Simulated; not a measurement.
# VSbS4: what a guessed cell relaxes into, part 2 of 2

The task: take a trial cell of VSbS4 to zero force and stress.

DFT PBE, scalar-relativistic, plane waves, PAW.

## Step 4: Final relaxation

The end of the coarse run is made exact in the group found at a tolerance of 0.06 Å and reduced to its primitive cell.

File input.yaml:

```yaml
crystal:
  lattice:
    - [0.0, 3.8114342276, 3.8114342276]
    - [3.8114342276, 0.0, 3.8114342276]
    - [3.8114342276, 3.8114342276, 0.0]
  atoms:
    - { symbol: V, position: [0.0, 0.0, 0.0], spin: 2.99 }
    - { symbol: Sb, position: [0.25, 0.25, 0.25] }
    - { symbol: S, position: [0.6267930606, 0.6267930606, 0.1196208181] }
    - { symbol: S, position: [0.6267930606, 0.1196208181, 0.6267930606] }
    - { symbol: S, position: [0.1196208181, 0.6267930606, 0.6267930606] }
    - { symbol: S, position: [0.6267930606, 0.6267930606, 0.6267930606] }
basis:
  ecutwfc: 420
kpoints:
  mp_grid: { grid: [8, 8, 8] }
hamiltonian:
  xc: pbe
scf:
  occupations: { method: gaussian, width: 0.1 }
output:
  forces: true
  stress: true
  eigenvalues: true
  populations: true
  write_density: true
  write_potential: true
  elf: true
  volumetric_format: npy
magnetization:
  spin_polarized: true
relax:
  adjacent_minimum: "off"
  f_tol: 0.01
  max_steps: 80
  cell: { stress_tol: 0.05 }
```

Command:

```bash
dft run input.yaml --threads 1 --pin off --max-ram 2560MiB --backend cpu --events-out ev --progress --plain --runs-dir out
```

The log of the run:

```text
Warning: RAYON_NUM_THREADS=1 ignored (pool sized by the plan → 1); use --threads N
Engine: dft, x86_64-unknown-linux-gnu
Pseudopotentials: kind: paw
Pseudopotential: V, paw, valence charge 13, recommended cutoff 420 eV (normal), V.paw
Pseudopotential: Sb, paw, valence charge 15, recommended cutoff 420 eV (normal), Sb.paw
Pseudopotential: S, paw, valence charge 6, recommended cutoff 420 eV (normal), S.paw
Functional definition: PBE
  parameter kappa = 0.804
  parameter beta = 0.06672455060314922
  exchange = pbe_x(kappa = kappa, mu = beta*pi^2/3)
  correlation = pbe_c(beta = beta)
Crystal: 6 atoms, lattice volume = 110.738 Å³
Basis set: ecut = 420 eV, 2109 PW (Γ), exchange–correlation on 80×80×80 points (8 copies of the dense FFT grid, shifted against one another)
Bands: 34, of which v1, the nominal top of the filled ones, is band 26 counted from 1 (25 counted from 0)
Symmetry: 24 space group operations
Space group: F-43m (ITA 216), of the structure as read, at distance tolerance 4.8e-5 Å
Magnetic group: BNS 216.74 (UNI 1576), of the structure as read, at distance tolerance 4.8e-5 Å
k-points: 29 of 512 (time reversal used)
Non-local potential: V, projectors of the file, l = 0: 3, l = 1: 2, l = 2: 3, l = 3: 1
Non-local potential: Sb, projectors of the file, l = 0: 2, l = 1: 2, l = 2: 2, l = 3: 2
Non-local potential: S, projectors of the file, l = 0: 2, l = 1: 2, l = 2: 2
PAW form: soft (Blöchl's): semilocal exchange-correlation on the pseudo side does not see the compensation charge
PAW one-centre angular grid: V, 590 points (default); XC on 64 Gauss nodes
PAW one-centre angular grid: Sb, 590 points (default); XC on 64 Gauss nodes
PAW one-centre angular grid: S, 110 points (default); XC on 64 Gauss nodes
Initial density: superposition of atomic densities (chi_scale 0.1, normalization cell, long waves kept (reshape's long-wave potential 0.00 eV rms))
Starting moments: Σ|m| = 2.99 μB on 1 of 6 sites
Initial wavefunctions: pseudopotential atomic-orbital guess
Functional: x = pbe(κ = 0.804, μ = 0.2195149727645171), c = pbe(β = 0.06672455060314922)
SCF iter   1: F=—  HF=-12999.544020 eV  |F-HF|=—  |Δ(HF+E_count)|=         —  Δρ=5.25e-2 (↑5.25e-2 ↓2.45e-2)  dr2=1.11e1  dr2_m=2.38e-1  M=3.230 μB ∫|m|=3.551 μB  β_m=0.30  ethr=3.10e-3  ⟨swp⟩=6.1  Hψ=7600  notcnv=0
Mixer restart at iter 1: flushing history
preconditioner: auto → Kerker (q_TF=auto, 2.405 Å⁻¹)  [metal: Δε(μ)=0.005 eV  Ē_g=7.143 eV  σ=0.100 eV  W_gap=0.03  n_scr=26 (ndim 8)  ℏωp=20.6 eV  f_vac=0.000  D(μ)=7.83/eV (n_scr^D=64)]
spin=Collinear: Kerker preconditioning applied to the charge; magnetization (m = ρ↑ − ρ↓) channel mixes plain (no charge-response kernel on spin).
SCF iter   2: F=—  HF=-12999.968841 eV  |F-HF|=—  |Δ(HF+E_count)|=   4.25e-1  Δρ=2.17e-2 (↑2.17e-2 ↓1.54e-2)  dr2=3.57e0  dr2_m=1.66e-2  M=3.070 μB ∫|m|=3.487 μB  β_m=0.42  ethr=3.10e-3  ⟨swp⟩=2.6  Hψ=4416  notcnv=0  defer=82
SCF iter   3: F=—  HF=-12999.691894 eV  |F-HF|=—  |Δ(HF+E_count)|=   2.77e-1  Δρ=8.26e-3 (↑8.26e-3 ↓7.05e-3)  dr2=4.85e-1  dr2_m=1.61e-2  M=2.905 μB ∫|m|=3.468 μB  β_m=0.65  ethr=3.10e-3  ⟨swp⟩=2.7  Hψ=3107  notcnv=0  defer=92
SCF iter   4: F=—  HF=-12999.503035 eV  |F-HF|=—  |Δ(HF+E_count)|=   1.89e-1  Δρ=1.05e-2 (↑1.05e-2 ↓1.90e-3)  dr2=1.76e-1  dr2_m=2.30e-2  M=2.694 μB ∫|m|=3.390 μB  β_m=0.83  ethr=9.33e-4  ⟨swp⟩=3.2  Hψ=3406  notcnv=0  defer=105
SCF iter   5: F=—  HF=-12999.590975 eV  |F-HF|=—  |Δ(HF+E_count)|=         —  Δρ=5.08e-3 (↑5.08e-3 ↓1.14e-3)  dr2=2.97e-2  dr2_m=9.02e-3  M=2.604 μB ∫|m|=3.277 μB  β_m=0.83  ethr=3.38e-4  ⟨swp⟩=2.3  Hψ=3775  notcnv=0  defer=108
Mixer restart at iter 5: flushing history
SCF iter   6: F=—  HF=-12999.591155 eV  |F-HF|=—  |Δ(HF+E_count)|=   1.81e-4  Δρ=3.65e-3 (↑3.65e-3 ↓7.29e-4)  dr2=1.38e-2  dr2_m=3.25e-3  M=2.633 μB ∫|m|=3.346 μB  β_m=0.66  ethr=5.71e-5  ⟨swp⟩=2.0  Hψ=4067  notcnv=0  defer=109
SCF iter   7: F=—  HF=-12999.591391 eV  |F-HF|=—  |Δ(HF+E_count)|=   2.36e-4  Δρ=3.84e-4 (↑3.84e-4 ↓3.01e-4)  dr2=3.67e-4  dr2_m=2.29e-5  M=2.613 μB ∫|m|=3.319 μB  β_m=0.83  ethr=2.65e-5  ⟨swp⟩=2.0  Hψ=3784  notcnv=0  defer=108
SCF iter   8: F=—  HF=-12999.591657 eV  |F-HF|=—  |Δ(HF+E_count)|=   2.66e-4  Δρ=4.46e-4 (↑4.46e-4 ↓1.05e-4)  dr2=3.46e-4  dr2_m=4.84e-5  M=2.610 μB ∫|m|=3.325 μB  β_m=0.91  ethr=7.05e-7  ⟨swp⟩=2.6  Hψ=3179  notcnv=0  defer=108
SCF iter   9: F=—  HF=-12999.591661 eV  |F-HF|=—  |Δ(HF+E_count)|=   4.48e-6  Δρ=1.25e-4 (↑1.25e-4 ↓3.61e-5)  dr2=1.76e-5  dr2_m=4.78e-6  M=2.605 μB ∫|m|=3.320 μB  β_m=0.96  ethr=6.65e-7  ⟨swp⟩=2.0  Hψ=3376  notcnv=0  defer=108
SCF iter  10: F=—  HF=-12999.591667 eV  |F-HF|=—  |Δ(HF+E_count)|=   5.34e-6  Δρ=8.22e-5 (↑8.22e-5 ↓1.40e-5)  dr2=8.80e-6  dr2_m=1.87e-6  M=2.604 μB ∫|m|=3.319 μB  β_m=0.98  ethr=3.39e-8  ⟨swp⟩=2.1  Hψ=3252  notcnv=0  defer=108
SCF iter  11: F=—  HF=-12999.591667 eV  |F-HF|=—  |Δ(HF+E_count)|=   5.83e-7  Δρ=3.69e-6 (↑3.69e-6 ↓2.21e-6)  dr2=2.40e-8  dr2_m=2.75e-9  M=2.605 μB ∫|m|=3.320 μB  β_m=0.99  ethr=1.69e-8  ⟨swp⟩=2.0  Hψ=3373  notcnv=0  defer=108
SCF iter  12: F=—  HF=-12999.591667 eV  |F-HF|=—  |Δ(HF+E_count)|=   9.66e-9  Δρ=6.73e-6 (↑6.73e-6 ↓9.12e-7)  dr2=1.07e-7  dr2_m=9.73e-9  M=2.605 μB ∫|m|=3.320 μB  β_m=0.99  ethr=4.61e-11  ⟨swp⟩=2.6  Hψ=3305  notcnv=0  defer=108
SCF iter  13: F=-12999.591667 eV  HF=-12999.591667 eV  |F-HF|=6.28e-10  |Δ(HF+E_count)|=   3.94e-9  Δρ=5.90e-7 (↑5.90e-7 ↓1.16e-7)  dr2=7.37e-10  dr2_m=8.20e-11  M=2.605 μB ∫|m|=3.320 μB  ethr=4.61e-11  ⟨swp⟩=10.1  Hψ=11763  notcnv=0
SCF 1 converged in 13 iterations: F = -12999.591667 eV  dr2 = 7.37e-10
relax step   1: F+E_penalty+E_count = -12999.59166722 eV  Δ(F+E_penalty+E_count) = +0.000e0 eV  max|allowed force component| = 4.634e-2 eV/Å  Δτ_max = 0.0000 Å  P = -1.079 GPa  Ω = 110.738 Å³  (13 SCF iters, dr2 threshold 1.00e-7 eV, accepted)
[... 16 lines left out ...]
relax step   2: F+E_penalty+E_count = -12999.59890581 eV  Δ(F+E_penalty+E_count) = -7.239e-3 eV  max|allowed force component| = 2.919e-2 eV/Å  Δτ_max = 0.0027 Å  P = -0.042 GPa  Ω = 108.955 Å³  energy of the carried Pulay correction = +2.183e-4 eV  (8 SCF iters, dr2 threshold 6.00e-7 eV, accepted)
[... 12 lines left out ...]
relax step   3: F+E_penalty+E_count = -12999.59941384 eV  Δ(F+E_penalty+E_count) = -5.080e-4 eV  max|allowed force component| = 9.219e-3 eV/Å  Δτ_max = 0.0037 Å  P = +0.020 GPa  Ω = 108.870 Å³  energy of the carried Pulay correction = +2.288e-4 eV  (7 SCF iters, dr2 threshold 5.33e-8 eV, accepted)
[... 14 lines left out ...]
relax step   4: F+E_penalty+E_count = -12999.59919640 eV  Δ(F+E_penalty+E_count) = +2.174e-4 eV  max|allowed force component| = 9.217e-3 eV/Å  Δτ_max = 0.0000 Å  P = +0.021 GPa  Ω = 108.870 Å³  stress off target by 2.07e-2 GPa  SCF on the basis re-selected at this cell (its energy is not comparable with the rows above)  (8 SCF iters)
basis re-selected at this cell: Δ(F+E_penalty+E_count) = +2.174e-4 eV, ΔP = +0.000 GPa vs the last step (what re-selecting the basis moved, of the pressure what is left beyond the Pulay correction that the steps carried, after the strain that the cell walked since its last selection, with what the two solves' SCF thresholds leave and, on support functions, any second-order correction that the steps lacked; it is no measure of the basis error at this ecutwfc). The dense FFT grid was sized anew with the basis: this SCF ran on 36×36×36 points, the steps before it on 40×40×40, so part of this shift can come from that change (see relax.cell in the input reference). This SCF's stress stands 2.07e-2 GPa from its target on what of the cell is left free (relax.cell.stress_tol is 5.00e-2 GPa) and its largest allowed force component is 9.22e-3 eV/Å (relax.f_tol is 1.00e-2 eV/Å): within both
SCF converged after 8 iterations
Magnetization: 2.5668 μB (27.2834 up, 24.7166 down)
Absolute magnetization: 3.2840 μB (∫|ρ↑−ρ↓|, with the PAW one-centre terms)
Spin contamination: 0.4629 ħ² per cell (⟨S²⟩ above its minimum at these occupations)
Per-site moments (μB) at R_I (Å): [(2.671750848366586, 1.2941543136552396), (-0.11867440666694244, 1.298445784700275), (-0.03567642511682943, 1.0853102613749692), (-0.03567642511682937, 1.0853102613749692), (-0.03567642511682952, 1.0853102613749692), (-0.035676425116829495, 1.0853102613749692)]
Free energy (F): -12999.599196 eV
Harris-Foulkes:  -12999.599196 eV  (|F-HF|=3.64e-12)
Internal energy: -12999.569460 eV  (E = F + TS)
E sigma→0 (E₀):  -12999.584328 eV
Entropy (-TS):   -0.029737 eV (-4.956 meV/atom)
Fermi energy:    10.556734 eV
--- Per-component energies (eV) ---
  E_band       = -299.890705
  E_kinetic    = 958.497771
  E_local      = -3044.895090  (includes V_loc(G=0)·N_el)
  E_nonlocal   = 440.678449
  E_hartree    = 1332.638233
  E_xc         = -651.742781
  E_vxc        = -604.124309  (∫ρ·V_xc dr)
  E_paw        = -8091.292667  (= ΣΔE_a)
  E_vpaw       = -715.324317  (= ΣTr[D̂ρ^β])
  E_aug_tail   = 0.000276  (compensation charges beyond the density's cutoff)
  E_ewald      = -3943.453652
  E_smearing   = -0.029737  (= −TS)
  E_closure    = -0.000000  (closes the sum)
  Σ components = -12999.599196   (vs F -12999.599196, Δ=0.00e0)
--- Forces (eV/Å), atoms counted from 1 ---
  atom   1  V      0.00000000     0.00000000    -0.00000000
  atom   2  Sb     0.00000000    -0.00000000     0.00000000
  atom   3  S     -0.00921656    -0.00921656     0.00921656
  atom   4  S     -0.00921656     0.00921656    -0.00921656
  atom   5  S      0.00921656    -0.00921656    -0.00921656
  atom   6  S      0.00921656     0.00921656     0.00921656
  max |Σ_I F_I| component: 8.67e-17 eV/Å
--- Stress (GPa, compression-positive) ---
        0.020686       0.000000       0.000000
        0.000000       0.020686       0.000000
        0.000000       0.000000       0.020686
  P = ⅓ Tr σ = 0.0207 GPa (0.207 kbar)
--- Band table (eV; the first three rows and the last of 58) ---
  k-point 0 ↑: bands = ["-54.6593", "-28.5276", "-28.5276", "-28.5276", "-18.7526", "-18.7526", "-18.7526", "-18.7495", "-18.7495", "-5.8791", "-1.3932", "-1.3932", "-1.3932", "1.5929", "2.7820", "4.1900", "4.1900", "4.1900", "5.8143", "5.8143", "9.1197", "9.1197", "9.1197", "10.7125", "10.7125", "10.7814", "10.7814", "10.7814", "11.4465", "11.4465", "11.4465", "11.8911", "12.6818", "12.6818"]
[... 3 lines left out ...]
--- Relaxed structure (3 steps of the walk, 3 accepted, 1 SCFs on fresh bases) ---
  F+E_penalty+E_count = -12999.59919640 eV   max|allowed force component| = 9.217e-3 eV/Å   (the final SCF, on the basis selected at the relaxed cell)
  cell:  # Å, volume = 108.8701 Å³
    - [-8.254502693290857e-33, 3.7898863943382777, 3.7898863943382777]
    - [3.7898863943382777, -6.420168761448444e-33, 3.7898863943382777]
    - [3.7898863943382777, 3.7898863943382777, -7.541150608685473e-33]
  atoms:
    - { symbol: V, position: [-1.502952911709331e-17, -1.504849314494114e-17, -1.5039011131017225e-17] }
    - { symbol: Sb, position: [0.24999999999999997, 0.24999999999999997, 0.24999999999999997] }
    - { symbol: S, position: [0.6272762053243582, 0.6272762053243582, 0.11817138402692506] }
    - { symbol: S, position: [0.6272762053243582, 0.11817138402692506, 0.6272762053243582] }
    - { symbol: S, position: [0.11817138402692506, 0.6272762053243582, 0.6272762053243582] }
    - { symbol: S, position: [0.6272762053243582, 0.6272762053243582, 0.6272762053243582] }
--- Löwdin populations: 6 sites ---
  site symbol       q [e]    m [muB]
     0      V     12.2665     2.9321
     1     Sb     14.7795    -0.2053
     2      S      6.1075    -0.0459
     3      S      6.1075    -0.0459
     4      S      6.1075    -0.0459
     5      S      6.1075    -0.0459
  spilling = 0.010077 (of n_electrons = 52.000000)
```

Run time: 74 s. Hardware: 1 thread of Intel Xeon Platinum 8488C (Sapphire Rapids), shared host; peak memory 0.56 GiB.

Step by step:

| step | energy from step 1 (eV/cell) | largest force component (eV/Å) | pressure (GPa) | volume (Å³) |
| --- | --- | --- | --- | --- |
| 1 | 0.0000 | 0.0463 | -1.08 | 110.74 |
| 2 | -0.0072 | 0.0292 | -0.04 | 108.95 |
| 3 | -0.0077 | 0.0092 | 0.02 | 108.87 |
| 4 | -0.0075 | 0.0092 | 0.02 | 108.87 |

Step 1 is the start. Step 4 repeats the geometry before it on a plane-wave basis chosen anew for that cell, so its energy need not be comparable with the rows above.

Lengths and angles in the start's conventional setting:

|  | before | after | change |
| --- | --- | --- | --- |
| a (Å) | 7.623 | 7.580 | -0.6 % |
| b (Å) | 7.623 | 7.580 | -0.6 % |
| c (Å) | 7.623 | 7.580 | -0.6 % |
| volume (Å³/atom) | 18.46 | 18.15 | -1.7 % |
| shortest distance (Å) | 2.656 | 2.631 | -1.0 % |
| space group (0.01 Å) | F-43m | F-43m | same |

Forces and stress were held to the start's 24 operations: a distortion of lower symmetry was not tested.

By site:

| atom | moment in the atom's sphere (μB) | Löwdin electrons |
| --- | --- | --- |
| V1 | 2.67 | 12.27 |
| Sb2 | -0.12 | 14.78 |
| S3 | -0.04 | 6.11 |
| S4 | -0.04 | 6.11 |
| S5 | -0.04 | 6.11 |
| S6 | -0.04 | 6.11 |

The Löwdin counts miss 0.52 of the 52 electrons, which the atomic orbitals do not span, so they are no charges.

The maps below are laid out on this run's own conventional cell (a, b, c = 7.580, 7.580, 7.580 Å).

Density in a lattice plane of the grid's cell (edges 7.58 and 7.58 Å, at 0.127 of the third edge), which holds S.

Ten even steps from '0' (0.10 e/Å³) to '9' (1.08 e/Å³):
```
110000000001259996200001
000000000001488379410000
000011110001498379410000
000123431000269996311100
000124542100024543234542
200013432100000111369996
410001111000000001497389
410000000000000001497388
210000000001210000269995
123432000002320000023432
259996200001110000000001
488379410000000000000001
498379410000000011110001
269996311100000123431000
024543234542000124542100
000111369996200013432100
000001497389410001111000
000001497388410000000000
210000269995210000000001
320000023432123432000002
```
Columns run along the first of these edges and rows up along the second, over one cell in 24 and 20 even steps from the bottom left corner. Atoms in the plane (fractional): S at (0.37, 0.13), S at (0.87, 0.63), S at (0.13, 0.37), S at (0.63, 0.87).

ELF in the same plane.

Ten even steps from '0' (0.08) to '9' (0.85):
```
000111112211589899830000
002344210003894049941000
013554432103894039830000
113544333212799889522332
412343334321479875357897
721233344531123322598899
830123445531000003893049
830001244320000014994049
511221111100000003899898
247887410001110001478874
589899830000000111112211
894049941000002344210003
894039830000013554432103
799889522332113544333212
479875357897412343334321
123322598899721233344531
000003893049830123445531
000014994049830001244320
000003899898511221111100
110001478874247887410001
```
Columns run along the first of these edges and rows up along the second, over one cell in 24 and 20 even steps from the bottom left corner. Atoms in the plane (fractional): S at (0.37, 0.13), S at (0.87, 0.63), S at (0.13, 0.37), S at (0.63, 0.87).

Both are smooth fields of the valence electrons: close to the nuclei they are not physical.

Spin density (up less down) in a lattice plane of the grid's cell (edges 7.58 and 7.58 Å, at 0.127 of the third edge), which holds S.

Values in e/Å³, 12 rows by 12 columns:
```
 0.08  0.05  0.01  0.00  0.00  0.00  0.00  0.00 -0.02 -0.01  0.01  0.04
 0.02  0.01  0.00 -0.01 -0.01  0.00 -0.01 -0.02  0.00  0.00  0.00  0.01
 0.00  0.00 -0.01 -0.01 -0.01  0.00  0.00 -0.01  0.00  0.00  0.00 -0.01
-0.01  0.00 -0.01 -0.01  0.00  0.01  0.02  0.01  0.00  0.00  0.00 -0.02
 0.00  0.00  0.00  0.00  0.01  0.05  0.08  0.04  0.01 -0.01 -0.02  0.00
 0.00  0.00 -0.01  0.00  0.02  0.08  0.16  0.08  0.02  0.00 -0.01  0.00
 0.00  0.00 -0.02 -0.01  0.01  0.04  0.08  0.05  0.01  0.00  0.00  0.00
-0.01 -0.02  0.00  0.00  0.00  0.01  0.02  0.01  0.00 -0.01 -0.01  0.00
 0.00 -0.01  0.00  0.00  0.00 -0.01  0.00  0.00 -0.01 -0.01 -0.01  0.00
 0.02  0.01  0.00  0.00  0.00 -0.02 -0.01  0.00 -0.01 -0.01  0.00  0.01
 0.08  0.04  0.01 -0.01 -0.02  0.00  0.00  0.00  0.00  0.00  0.01  0.05
 0.16  0.08  0.02  0.00 -0.01  0.00  0.00  0.00 -0.01  0.00  0.02  0.08
```
Columns run along the first of these edges and rows up along the second, over one cell in 12 and 12 even steps from the bottom left corner. Atoms in the plane (fractional): S at (0.37, 0.13), S at (0.87, 0.63), S at (0.13, 0.37), S at (0.63, 0.87).

Maxima of ELF outside the ion cores: 0.87 beside S, off the lines to its neighbours, 0.8 Å from S; 0.56 on the Sb–V line, 1.3 Å from Sb.

## Step 5: What came out

The summary covers parts 1 to 2. Changes of volume or cell count from the first structure of part 1.

| quantity | value |
| --- | --- |
| symmetry at the end (tolerance 0.05 Å) | space group F-43m (No. 216) |
| conventional cell | a = 7.580 Å, b = 7.580 Å, c = 7.580 Å, α = 90.00°, β = 90.00°, γ = 90.00° |
| volume | 18.15 Å³/atom |
| energy over the elements | +0.93 eV/atom |
| gap on the mesh | none (metal) |
| total moment | 2.57 μB/cell |

The space group F-43m (No. 216) is kept, and the volume per atom shrinks by 18.2 % from the first guess. The formation energy is positive, so the separate elements lie lower. No finished test with a distortion of lower symmetry is shown, so the end may be a saddle point. Spin-orbit coupling is left out for Sb. Other magnetic orders were not searched.
